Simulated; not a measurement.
# ZrTaC2: single points about a listed cell

A set of self-consistent runs on ZrTaC2 under further strains and shifts, swapped elements, to map its energy surface near the listed cell.

Program: an electronic-structure code. Level of theory: DFT PBE, scalar-relativistic, plane waves, PAW. These are calculated values, not measurements.

## (1) Starting point

Symmetry: R-3m, No. 166, trigonal system. Conventional cell: a = 3.233 Å, b = 3.233 Å, c = 15.919 Å, α = 90.00°, β = 90.00°, γ = 120.00°. Around Zr (site symmetry -3m) lie 6 C at 2.33 Å. Ta (site symmetry -3m) is surrounded by 6 C at 2.25 Å. C (site symmetry 3m) is surrounded by 3 Ta at 2.25 Å and 3 Zr at 2.33 Å.

As a file:

```cif
data_structure
_symmetry_space_group_name_H-M 'R-3m:H'
_symmetry_Int_Tables_number 166
_cell_length_a 3.2326
_cell_length_b 3.2326
_cell_length_c 15.9194
_cell_angle_alpha 90.000
_cell_angle_beta 90.000
_cell_angle_gamma 120.000
_cell_volume 144.06
loop_
_atom_site_label
_atom_site_type_symbol
_atom_site_symmetry_multiplicity
_atom_site_Wyckoff_symbol
_atom_site_fract_x
_atom_site_fract_y
_atom_site_fract_z
_atom_site_occupancy
Zr1 Zr 3 a 0.00000 0.00000 0.00000 1
Ta1 Ta 3 b 0.33333 0.66667 0.16667 1
C1 C 6 c 0.66667 0.33333 0.08806 1
```

The structure comes from the Materials Project (structure only).

## (2) A distortion of lower symmetry

Against the listed cell: strain xx, yy, zz, yz, xz, xy = -4.5, -3.0, -3.0, +0.4, +0.0, +0.0 %; atoms moved by 0.15 Å root mean square, at most 0.21 Å.

input.yaml reads:

```yaml
crystal:
  lattice:
    - [1.543301026, 0.9263773423, 5.1516063412]
    - [-1.543301026, 0.9263773423, 5.1516063412]
    - [0.0, -1.7879626626, 5.1402124904]
  atoms:
    - { symbol: Zr, position: [-0.0102682147, -0.0102682147, 0.0385219623] }
    - { symbol: Ta, position: [0.538625223, 0.538625223, 0.4304223402] }
    - { symbol: C, position: [0.7567809066, 0.7567809066, 0.7423747409] }
    - { symbol: C, position: [0.2148620851, 0.2148620851, 0.2886809566] }
basis:
  ecutwfc: 420
kpoints:
  mp_grid: { grid: [14, 14, 14] }
hamiltonian:
  xc: pbe
scf:
  occupations: { method: gaussian, width: 0.1 }
output:
  forces: true
  stress: true
  eigenvalues: true
  populations: true
```

What it wrote, cut to the lines that bear on the results:

```text
Warning: RAYON_NUM_THREADS=1 ignored (pool sized by the plan → 1); use --threads N
[...]
Pseudopotentials: kind: paw
Pseudopotential: Zr, paw, valence charge 12, recommended cutoff 420 eV (normal), Zr.paw
Pseudopotential: Ta, paw, valence charge 13, recommended cutoff 420 eV (normal), Ta.paw
Pseudopotential: C, paw, valence charge 4, recommended cutoff 420 eV (normal), C.paw
Functional definition: PBE
[...]
Crystal: 4 atoms, lattice volume = 43.128 Å³
Basis set: ecut = 420 eV, 833 PW (Γ), FFT grids on a1−a2, a1−a3, a3, exchange–correlation on 48×48×80 points (8 copies of the dense FFT grid, shifted against one another)
Bands: 21, of which v1, the nominal top of the filled ones, is band 17 counted from 1 (16 counted from 0)
Symmetry: 2 space group operations
Space group: Cm (ITA 8), of the structure as read, at distance tolerance 3.5e-5 Å
k-points: 744 of 2744 (time reversal used)
[...]
SCF iter   1: F=—  HF=-14619.540520 eV  |F-HF|=—  |Δ(HF+E_count)|=         —  Δρ=3.46e-3  dr2=4.00e-3  ethr=1.77e-3  ⟨swp⟩=5.1  Hψ=71940  notcnv=0
[...]
SCF iter   6: F=-14619.540101 eV  HF=-14619.540101 eV  |F-HF|=1.50e-8  |Δ(HF+E_count)|=   5.11e-8  Δρ=6.25e-6  dr2=2.59e-8  ethr=3.03e-10  ⟨swp⟩=5.8  Hψ=66420  notcnv=0
[...]
SCF converged after 6 iterations
Free energy (F): -14619.540101 eV
[...]
E sigma→0 (E₀):  -14619.536786 eV
Entropy (-TS):   -0.006628 eV (-1.657 meV/atom)
Fermi energy:    19.496853 eV
[...]
--- Forces (eV/Å), atoms counted from 1 ---
  atom   1  Zr     0.00000000     1.24575654    -2.89718771
  atom   2  Ta     0.00000000    -3.82721206    -2.21729319
  atom   3  C      0.00000000    -0.45199755     1.24959131
  atom   4  C      0.00000000     3.03344620     3.86481690
[...]
--- Stress (GPa, compression-positive) ---
       54.141741       0.000000       0.000000
        0.000000      41.784737      -2.813979
        0.000000      -2.813978      49.026318
  P = ⅓ Tr σ = 48.3176 GPa (483.176 kbar)
--- Band table (eV; the first three rows and the last of 744) ---
  k-point 0: bands = ["-48.3220", "-28.7948", "-15.1412", "-14.7847", "-14.7371", "-7.1707", "-6.4764", "-6.4158", "5.7797", "10.1689", "12.1598", "14.7913", "14.8043", "17.9287", "18.1588", "18.5106", "19.5356", "20.2023", "20.7231", "21.6269", "22.3110"]
[...]
--- Löwdin populations: 4 sites ---
  site symbol       q [e]
     0     Zr     11.3823
     1     Ta     12.1187
     2      C      4.6937
     3      C      4.7148
  spilling = 0.002744 (of n_electrons = 33.000000)
```

Run time: 83 s. Hardware: 1 thread of an Arm CPU, shared host; peak memory 0.87 GiB.

Per atom:

| atom | Löwdin electrons |
| --- | --- |
| Zr1 | 11.38 |
| Ta2 | 12.12 |
| C3 | 4.69 |
| C4 | 4.71 |

## (3) A distortion of lower symmetry

What differs from the listed cell: strain xx, yy, zz, yz, xz, xy = +2.6, +2.6, +5.6, +0.0, +0.0, +0.0 %; atoms moved by 0.03 Å root mean square, at most 0.05 Å.

input.yaml reads:

```yaml
crystal:
  lattice:
    - [1.6584930081, 0.9575313847, 5.6042711039]
    - [-1.6584930081, 0.9575313847, 5.6042711039]
    - [0.0, -1.9150627694, 5.6042711039]
  atoms:
    - { symbol: Zr, position: [0.0018335358, 0.0018335358, 0.0018335358] }
    - { symbol: Ta, position: [0.5010324804, 0.5010324804, 0.5010324804] }
    - { symbol: C, position: [0.7516064262, 0.7516064262, 0.7516064262] }
    - { symbol: C, position: [0.2455275576, 0.2455275576, 0.2455275576] }
basis:
  ecutwfc: 420
kpoints:
  mp_grid: { grid: [15, 15, 15] }
hamiltonian:
  xc: pbe
scf:
  occupations: { method: gaussian, width: 0.1 }
output:
  forces: true
  stress: true
  eigenvalues: true
```

What it wrote, cut to the lines that bear on the results:

```text
Warning: RAYON_NUM_THREADS=1 ignored (pool sized by the plan → 1); use --threads N
[...]
[... 5 set-up lines as earlier in the session ...]
[...]
Crystal: 4 atoms, lattice volume = 53.399 Å³
Basis set: ecut = 420 eV, 1051 PW (Γ), FFT grids on a1−a3, a2−a3, a3, exchange–correlation on 48×48×80 points (8 copies of the dense FFT grid, shifted against one another)
Bands: 21, of which v1, the nominal top of the filled ones, is band 17 counted from 1 (16 counted from 0)
Symmetry: 6 space group operations
Space group: R3m (ITA 160), of the structure as read, at distance tolerance 3.8e-5 Å
k-points: 344 of 3375 (time reversal used)
[...]
SCF iter   1: F=—  HF=-14620.608605 eV  |F-HF|=—  |Δ(HF+E_count)|=         —  Δρ=3.31e-3  dr2=1.14e-2  ethr=1.77e-3  ⟨swp⟩=4.9  Hψ=31792  notcnv=0
[...]
SCF iter   6: F=-14620.606519 eV  HF=-14620.606519 eV  |F-HF|=1.58e-8  |Δ(HF+E_count)|=   7.32e-8  Δρ=1.04e-5  dr2=4.09e-8  ethr=3.03e-10  ⟨swp⟩=5.1  Hψ=27107  notcnv=0
[...]
SCF converged after 6 iterations
Free energy (F): -14620.606519 eV
[...]
E sigma→0 (E₀):  -14620.603125 eV
Entropy (-TS):   -0.006787 eV (-1.697 meV/atom)
Fermi energy:    15.507625 eV
[...]
--- Forces (eV/Å), atoms counted from 1 ---
  atom   1  Zr     0.00000000    -0.00000000    -0.42094834
  atom   2  Ta     0.00000000    -0.00000000    -0.25073087
  atom   3  C     -0.00000000     0.00000000     0.92139733
  atom   4  C      0.00000000    -0.00000000    -0.24970141
[...]
--- Stress (GPa, compression-positive) ---
      -19.630099       0.000000       0.000000
        0.000000     -19.630099      -0.000000
        0.000000      -0.000000     -29.000647
  P = ⅓ Tr σ = -22.7536 GPa (-227.536 kbar)
--- Band table (eV; the first three rows and the last of 344) ---
[... band rows left out ...]
[...]
```

Run time: 33 s. Hardware: 1 thread of an Arm CPU, shared host; peak memory 0.64 GiB.

Sizes of the forces (eV/Å): Zr1 0.42, Ta2 0.25, C3 0.92, C4 0.25.

## (4) One element swapped, cell strained: Ta → Au, first probe

What differs from the listed cell: Au takes all sites of Ta, and lengths are scaled by 0.959 as a first guess of the size; strain xx, yy, zz, yz, xz, xy = +3.7, +3.7, +5.2, +0.0, +0.0, +0.0 %; atoms moved by 0.15 Å root mean square, at most 0.21 Å.

input.yaml reads:

```yaml
crystal:
  lattice:
    - [1.6074363165, 0.92805379, 5.3537802189]
    - [-1.6074363165, 0.92805379, 5.3537802189]
    - [0.0, -1.85610758, 5.3537802189]
  atoms:
    - { symbol: Zr, position: [0.0, 0.0, 0.0] }
    - { symbol: Au, position: [0.5, 0.5, 0.5] }
    - { symbol: C, position: [0.7680485956, 0.7680485956, 0.7680485956] }
    - { symbol: C, position: [0.2319514044, 0.2319514044, 0.2319514044] }
basis:
  ecutwfc: 420
kpoints:
  mp_grid: { grid: [6, 6, 6] }
hamiltonian:
  xc: pbe
scf:
  occupations: { method: gaussian, width: 0.1 }
output:
  forces: true
  stress: true
  eigenvalues: true
```

What it wrote, cut to the lines that bear on the results:

```text
Warning: RAYON_NUM_THREADS=1 ignored (pool sized by the plan → 1); use --threads N
[...]
[... 2 set-up lines as earlier in the session ...]
Pseudopotential: Au, paw, valence charge 19, recommended cutoff 420 eV (normal), Au.paw
[... 2 set-up lines as earlier in the session ...]
[...]
Crystal: 4 atoms, lattice volume = 47.920 Å³
Basis set: ecut = 420 eV, 941 PW (Γ), FFT grids on a1−a3, a2−a3, a3, exchange–correlation on 48×48×80 points (8 copies of the dense FFT grid, shifted against one another)
Bands: 24, of which v1, the nominal top of the filled ones, is band 20 counted from 1 (19 counted from 0)
Symmetry: 12 space group operations
Space group: R-3m (ITA 166), of the structure as read, at distance tolerance 3.6e-5 Å
k-points: 32 of 216
[...]
SCF iter   1: F=—  HF=-17831.004981 eV  |F-HF|=—  |Δ(HF+E_count)|=         —  Δρ=8.61e-3  dr2=4.61e-2  ethr=1.77e-3  ⟨swp⟩=5.2  Hψ=2807  notcnv=0
[...]
SCF iter   7: F=-17830.998303 eV  HF=-17830.998303 eV  |F-HF|=9.24e-10  |Δ(HF+E_count)|=   9.09e-8  Δρ=6.97e-6  dr2=2.28e-8  ethr=2.56e-10  ⟨swp⟩=4.2  Hψ=2621  notcnv=0
[...]
SCF converged after 7 iterations
Free energy (F): -17830.998303 eV
[...]
E sigma→0 (E₀):  -17830.988194 eV
Entropy (-TS):   -0.020218 eV (-5.054 meV/atom)
Fermi energy:    18.566800 eV
[...]
--- Forces (eV/Å), atoms counted from 1 ---
  atom   1  Zr    -0.00000000     0.00000000    -0.00000000
  atom   2  Au     0.00000000     0.00000000     0.00000000
  atom   3  C      0.00000000    -0.00000000    -2.75072451
  atom   4  C      0.00000000     0.00000000     2.75072451
[...]
--- Stress (GPa, compression-positive) ---
       20.138236      -0.000000      -0.000000
       -0.000000      20.138236      -0.000000
       -0.000000      -0.000000      -3.965720
  P = ⅓ Tr σ = 12.1036 GPa (121.036 kbar)
--- Band table (eV; the first three rows and the last of 32) ---
[... band rows left out ...]
[...]
```

Run time: 2.3 s. Hardware: 1 thread of an Arm CPU, shared host; peak memory 0.34 GiB.

## (5) One element swapped, cell strained: Ta → Au

input.yaml: that of step 4 with these lines changed.

```diff
@@ -13,3 +13,3 @@
 kpoints:
-  mp_grid: { grid: [6, 6, 6] }
+  mp_grid: { grid: [15, 15, 15] }
 hamiltonian:
```

What it wrote, cut to the lines that bear on the results:

```text
Warning: RAYON_NUM_THREADS=1 ignored (pool sized by the plan → 1); use --threads N
[...]
[... 5 set-up lines as earlier in the session ...]
[...]
Crystal: 4 atoms, lattice volume = 47.920 Å³
Basis set: ecut = 420 eV, 941 PW (Γ), FFT grids on a1−a3, a2−a3, a3, exchange–correlation on 48×48×80 points (8 copies of the dense FFT grid, shifted against one another)
Bands: 24, of which v1, the nominal top of the filled ones, is band 20 counted from 1 (19 counted from 0)
[... 2 set-up lines as earlier in the session ...]
k-points: 344 of 3375
[...]
SCF iter   1: F=—  HF=-17831.030804 eV  |F-HF|=—  |Δ(HF+E_count)|=         —  Δρ=8.73e-3  dr2=4.60e-2  ethr=1.77e-3  ⟨swp⟩=5.1  Hψ=30132  notcnv=0
[...]
SCF iter   7: F=-17831.024302 eV  HF=-17831.024302 eV  |F-HF|=1.82e-9  |Δ(HF+E_count)|=   2.37e-7  Δρ=6.71e-6  dr2=2.09e-8  ethr=2.56e-10  ⟨swp⟩=5.0  Hψ=32512  notcnv=0
[...]
SCF converged after 7 iterations
Free energy (F): -17831.024302 eV
[...]
E sigma→0 (E₀):  -17831.018889 eV
Entropy (-TS):   -0.010826 eV (-2.706 meV/atom)
Fermi energy:    18.580894 eV
[...]
--- Forces (eV/Å), atoms counted from 1 ---
  atom   1  Zr     0.00000000    -0.00000000    -0.00000000
  atom   2  Au    -0.00000000     0.00000000    -0.00000000
  atom   3  C      0.00000000    -0.00000000    -2.68638503
  atom   4  C      0.00000000     0.00000000     2.68638503
[...]
--- Stress (GPa, compression-positive) ---
       19.184460       0.000000       0.000000
        0.000000      19.184460      -0.000000
        0.000000      -0.000000      -3.796463
  P = ⅓ Tr σ = 11.5242 GPa (115.242 kbar)
--- Band table (eV; the first three rows and the last of 344) ---
[... band rows left out ...]
[...]
```

Run time: 19 s. Hardware: 1 thread of an Arm CPU, shared host; peak memory 0.56 GiB.

## (6) A change within a subgroup

The change: strain xx, yy, zz, yz, xz, xy = +3.7, +3.7, +5.2, +0.0, +0.0, +0.0 %; atoms moved by 0.06 Å root mean square, at most 0.07 Å.

input.yaml reads:

```yaml
crystal:
  lattice:
    - [1.6754639049, 0.9673295365, 5.5803919803]
    - [-1.6754639049, 0.9673295365, 5.5803919803]
    - [0.0, -1.934659073, 5.5803919803]
  atoms:
    - { symbol: Zr, position: [0.0028528061, 0.0028528061, 0.0028528061] }
    - { symbol: Ta, position: [0.4957306489, 0.4957306489, 0.4957306489] }
    - { symbol: C, position: [0.7515940712, 0.7515940712, 0.7515940712] }
    - { symbol: C, position: [0.2498224737, 0.2498224737, 0.2498224737] }
basis:
  ecutwfc: 420
kpoints:
  mp_grid: { grid: [15, 15, 15] }
hamiltonian:
  xc: pbe
scf:
  occupations: { method: gaussian, width: 0.1 }
output:
  forces: true
  stress: true
  eigenvalues: true
  populations: true
```

What it wrote, cut to the lines that bear on the results:

```text
Warning: RAYON_NUM_THREADS=1 ignored (pool sized by the plan → 1); use --threads N
[...]
[... 5 set-up lines as earlier in the session ...]
[...]
Crystal: 4 atoms, lattice volume = 54.266 Å³
Basis set: ecut = 420 eV, 1075 PW (Γ), FFT grids on a1−a3, a2−a3, a3, exchange–correlation on 48×48×80 points (8 copies of the dense FFT grid, shifted against one another)
Bands: 21, of which v1, the nominal top of the filled ones, is band 17 counted from 1 (16 counted from 0)
[... 2 set-up lines as earlier in the session ...]
k-points: 344 of 3375 (time reversal used)
[...]
SCF converged after 7 iterations
Free energy (F): -14620.374501 eV
[...]
E sigma→0 (E₀):  -14620.370742 eV
Entropy (-TS):   -0.007516 eV (-1.879 meV/atom)
Fermi energy:    15.150740 eV
[...]
--- Forces (eV/Å), atoms counted from 1 ---
  atom   1  Zr    -0.00000000    -0.00000000    -1.08797465
  atom   2  Ta     0.00000000     0.00000000     1.46147845
  atom   3  C      0.00000000     0.00000000     0.87333874
  atom   4  C     -0.00000000    -0.00000000    -1.24686883
[...]
--- Stress (GPa, compression-positive) ---
      -23.370776       0.000000      -0.000000
        0.000000     -23.370776       0.000000
       -0.000000       0.000000     -28.031055
  P = ⅓ Tr σ = -24.9242 GPa (-249.242 kbar)
--- Band table (eV; the first three rows and the last of 344) ---
[... band rows left out ...]
[...]
--- Löwdin populations: 4 sites ---
  site symbol       q [e]
     0     Zr     11.2182
     1     Ta     12.0254
     2      C      4.8179
     3      C      4.8210
  spilling = 0.003561 (of n_electrons = 33.000000)
```

Wall time 45 s (1 thread of an Arm CPU, shared host); peak memory 0.64 GiB.

Site by site:

| atom | Löwdin electrons |
| --- | --- |
| Zr1 | 11.22 |
| Ta2 | 12.03 |
| C3 | 4.82 |
| C4 | 4.82 |

## (7) A change within a subgroup

The change: strain xx, yy, zz, yz, xz, xy = +0.3, +2.9, +5.0, -2.3, +4.0, +2.2 %; atoms moved by 0.15 Å root mean square, at most 0.21 Å.

input.yaml reads:

```yaml
crystal:
  lattice:
    - [1.8547448486, 0.8733008297, 5.6166510644]
    - [-1.3890561958, 0.8019907377, 5.4873489939]
    - [0.1710879753, -2.042870876, 5.6166398364]
  atoms:
    - { symbol: Zr, position: [0.0, 0.0, 0.0] }
    - { symbol: Ta, position: [0.5, 0.5, 0.5] }
    - { symbol: C, position: [0.758164389, 0.711404322, 0.758164389] }
    - { symbol: C, position: [0.241835611, 0.288595678, 0.241835611] }
basis:
  ecutwfc: 420
kpoints:
  mp_grid: { grid: [15, 15, 15] }
hamiltonian:
  xc: pbe
scf:
  occupations: { method: gaussian, width: 0.1 }
output:
  forces: true
  stress: true
  eigenvalues: true
```

What it wrote:

```text
Warning: 2 symmetry operations that the atoms keep within the bar at which the run's group was sought (crystal.symmetry.tolerance 1.0e-5, or twice it) were not taken beside the 2 unitary ones that the detection took (of a slab, those that keep its plane). If the more symmetric cell is meant, write the vectors of crystal.lattice to more decimals, or, with the positions in fractional coordinates, give it by lengths and angles (which lays the cell in the standard orientation, to which the deck's other Cartesian keys then refer), with the lengths that are meant to be equal typed equal, the angles likewise, and each angle that the symmetry fixes typed at its exact value (of a frozen-density pass: in the run whose state it reads). The detection then takes those 2 too, where the atoms keep them as a group. The lattice (crystal.lattice as typed, or as saved on a frozen-density pass laid at its state's geometry) misses each of them by more than the tolerance, the farthest off changing a squared length by the fraction 1.4e-5. The run does not impose them: its cell is that one, or, where this deck is also told that its lattice was moved onto its group, that cell laid onto the operations that were taken. If the cell is strained on purpose, what lies past the tolerance is rightly left out.
Warning: RAYON_NUM_THREADS=1 ignored (pool sized by the plan → 1); use --threads N
basis.fft_grid_basis auto: the FFT boxes are laid along the combinations [[1, -1, 0], [0, 1, -1], [0, 1, 0]] of the cell's own vectors, 3.247, 3.247 and 5.717 Å long. The dense box has 24×24×40 points. Along the cell's own vectors, as sized, it would have 40×40×40, 2.78 times as many. basis.fft_grid_basis: typed keeps the cell's own vectors: state it where this run's energies or levels are differenced outside the engine with another run's, or held beside a run that keeps those vectors.
Engine: dft, aarch64-unknown-linux-gnu
[... 5 set-up lines as earlier in the session ...]
  parameter kappa = 0.804
  parameter beta = 0.06672455060314922
  exchange = pbe_x(kappa = kappa, mu = beta*pi^2/3)
  correlation = pbe_c(beta = beta)
Crystal: 4 atoms, lattice volume = 51.947 Å³
Basis set: ecut = 420 eV, 1023 PW (Γ), FFT grids on a1−a2, a2−a3, a2, exchange–correlation on 48×48×80 points (8 copies of the dense FFT grid, shifted against one another)
Bands: 21, of which v1, the nominal top of the filled ones, is band 17 counted from 1 (16 counted from 0)
[... 1 set-up line as earlier in the session ...]
k-points: 1688 of 3375
Non-local potential: Zr, projectors of the file, l = 0: 3, l = 1: 2, l = 2: 2, l = 3: 2
Non-local potential: Ta, projectors of the file, l = 0: 3, l = 1: 2, l = 2: 2, l = 3: 1
Non-local potential: C, projectors of the file, l = 0: 2, l = 1: 2, l = 2: 1
PAW form: soft (Blöchl's): semilocal exchange-correlation on the pseudo side does not see the compensation charge
PAW one-centre angular grid: Zr, 590 points (default); XC on 64 Gauss nodes
PAW one-centre angular grid: Ta, 590 points (default); XC on 64 Gauss nodes
PAW one-centre angular grid: C, 110 points (default); XC on 64 Gauss nodes
Initial density: superposition of atomic densities (neutral atoms: chi_scale 0, normalization atom), corrected by the library's trained network
Initial wavefunctions: pseudopotential atomic-orbital guess
Functional: x = pbe(κ = 0.804, μ = 0.2195149727645171), c = pbe(β = 0.06672455060314922)
SCF iter   1: F=—  HF=-14619.535914 eV  |F-HF|=—  |Δ(HF+E_count)|=         —  Δρ=3.38e-3  dr2=6.81e-3  ethr=1.77e-3  ⟨swp⟩=5.0  Hψ=156900  notcnv=0
preconditioner: auto → Kerker (q_TF=auto, 2.530 Å⁻¹)  [metal: Δε(μ)=0.004 eV  Ē_g=7.330 eV  σ=0.100 eV  W_gap=0.02  n_scr=16 (ndim 8)  ℏωp=21.2 eV  f_vac=0.000  D(μ)=1.38/eV (n_scr^D=2)]
SCF iter   2: F=—  HF=-14619.534883 eV  |F-HF|=—  |Δ(HF+E_count)|=   1.03e-3  Δρ=1.54e-3  dr2=8.90e-4  ethr=2.06e-5  ⟨swp⟩=1.3  Hψ=52934  notcnv=0
SCF iter   3: F=—  HF=-14619.534861 eV  |F-HF|=—  |Δ(HF+E_count)|=   2.16e-5  Δρ=6.08e-4  dr2=1.95e-4  ethr=2.70e-6  ⟨swp⟩=1.7  Hψ=50769  notcnv=0
SCF iter   4: F=—  HF=-14619.534848 eV  |F-HF|=—  |Δ(HF+E_count)|=   1.32e-5  Δρ=1.04e-4  dr2=6.72e-6  ethr=5.90e-7  ⟨swp⟩=2.4  Hψ=52097  notcnv=0
SCF iter   5: F=—  HF=-14619.534851 eV  |F-HF|=—  |Δ(HF+E_count)|=   2.50e-6  Δρ=2.39e-5  dr2=3.46e-7  ethr=2.04e-8  ⟨swp⟩=2.0  Hψ=47047  notcnv=0
```

It took 74 s on 1 thread of an Arm CPU, shared host.

The run hit its time limit, so its numbers aren't used.

## (8) All points side by side

| step | case | energy (meV/atom) | pressure (GPa) | largest force (eV/Å) | gap on the mesh (eV) |
| --- | --- | --- | --- | --- | --- |
| 2 | a distortion of lower symmetry | +0.0 | 48.3 | 4.91 | 0.00 |
| 3 | a distortion of lower symmetry | -266.6* | -22.8 | 0.92 | 0.00 |
| 5 | one element swapped, cell strained: Ta → Au | n/a | 11.5 | 2.69 | 0.00 |
| 6 | a change within a subgroup | -208.5* | -24.9 | 1.46 | 0.00 |
| 7 | a change within a subgroup | timeout |  |  |  |

Energies are counted from step 2, with the smearing taken to zero; a star marks another k mesh, which can shift energies by itself, so starred rows don't rank against the others. Other atoms or functionals have another zero of energy (n/a). A gap of 0.00 means none on the mesh at this level.

**Reading.** Among the distorted cells of the listed formula and level the largest force, 4.91 eV/Å, acts on C4 in step 2. The distorted cells of the listed formula and level show no gap on the mesh. Spin-orbit coupling is left out for Au, Ta.
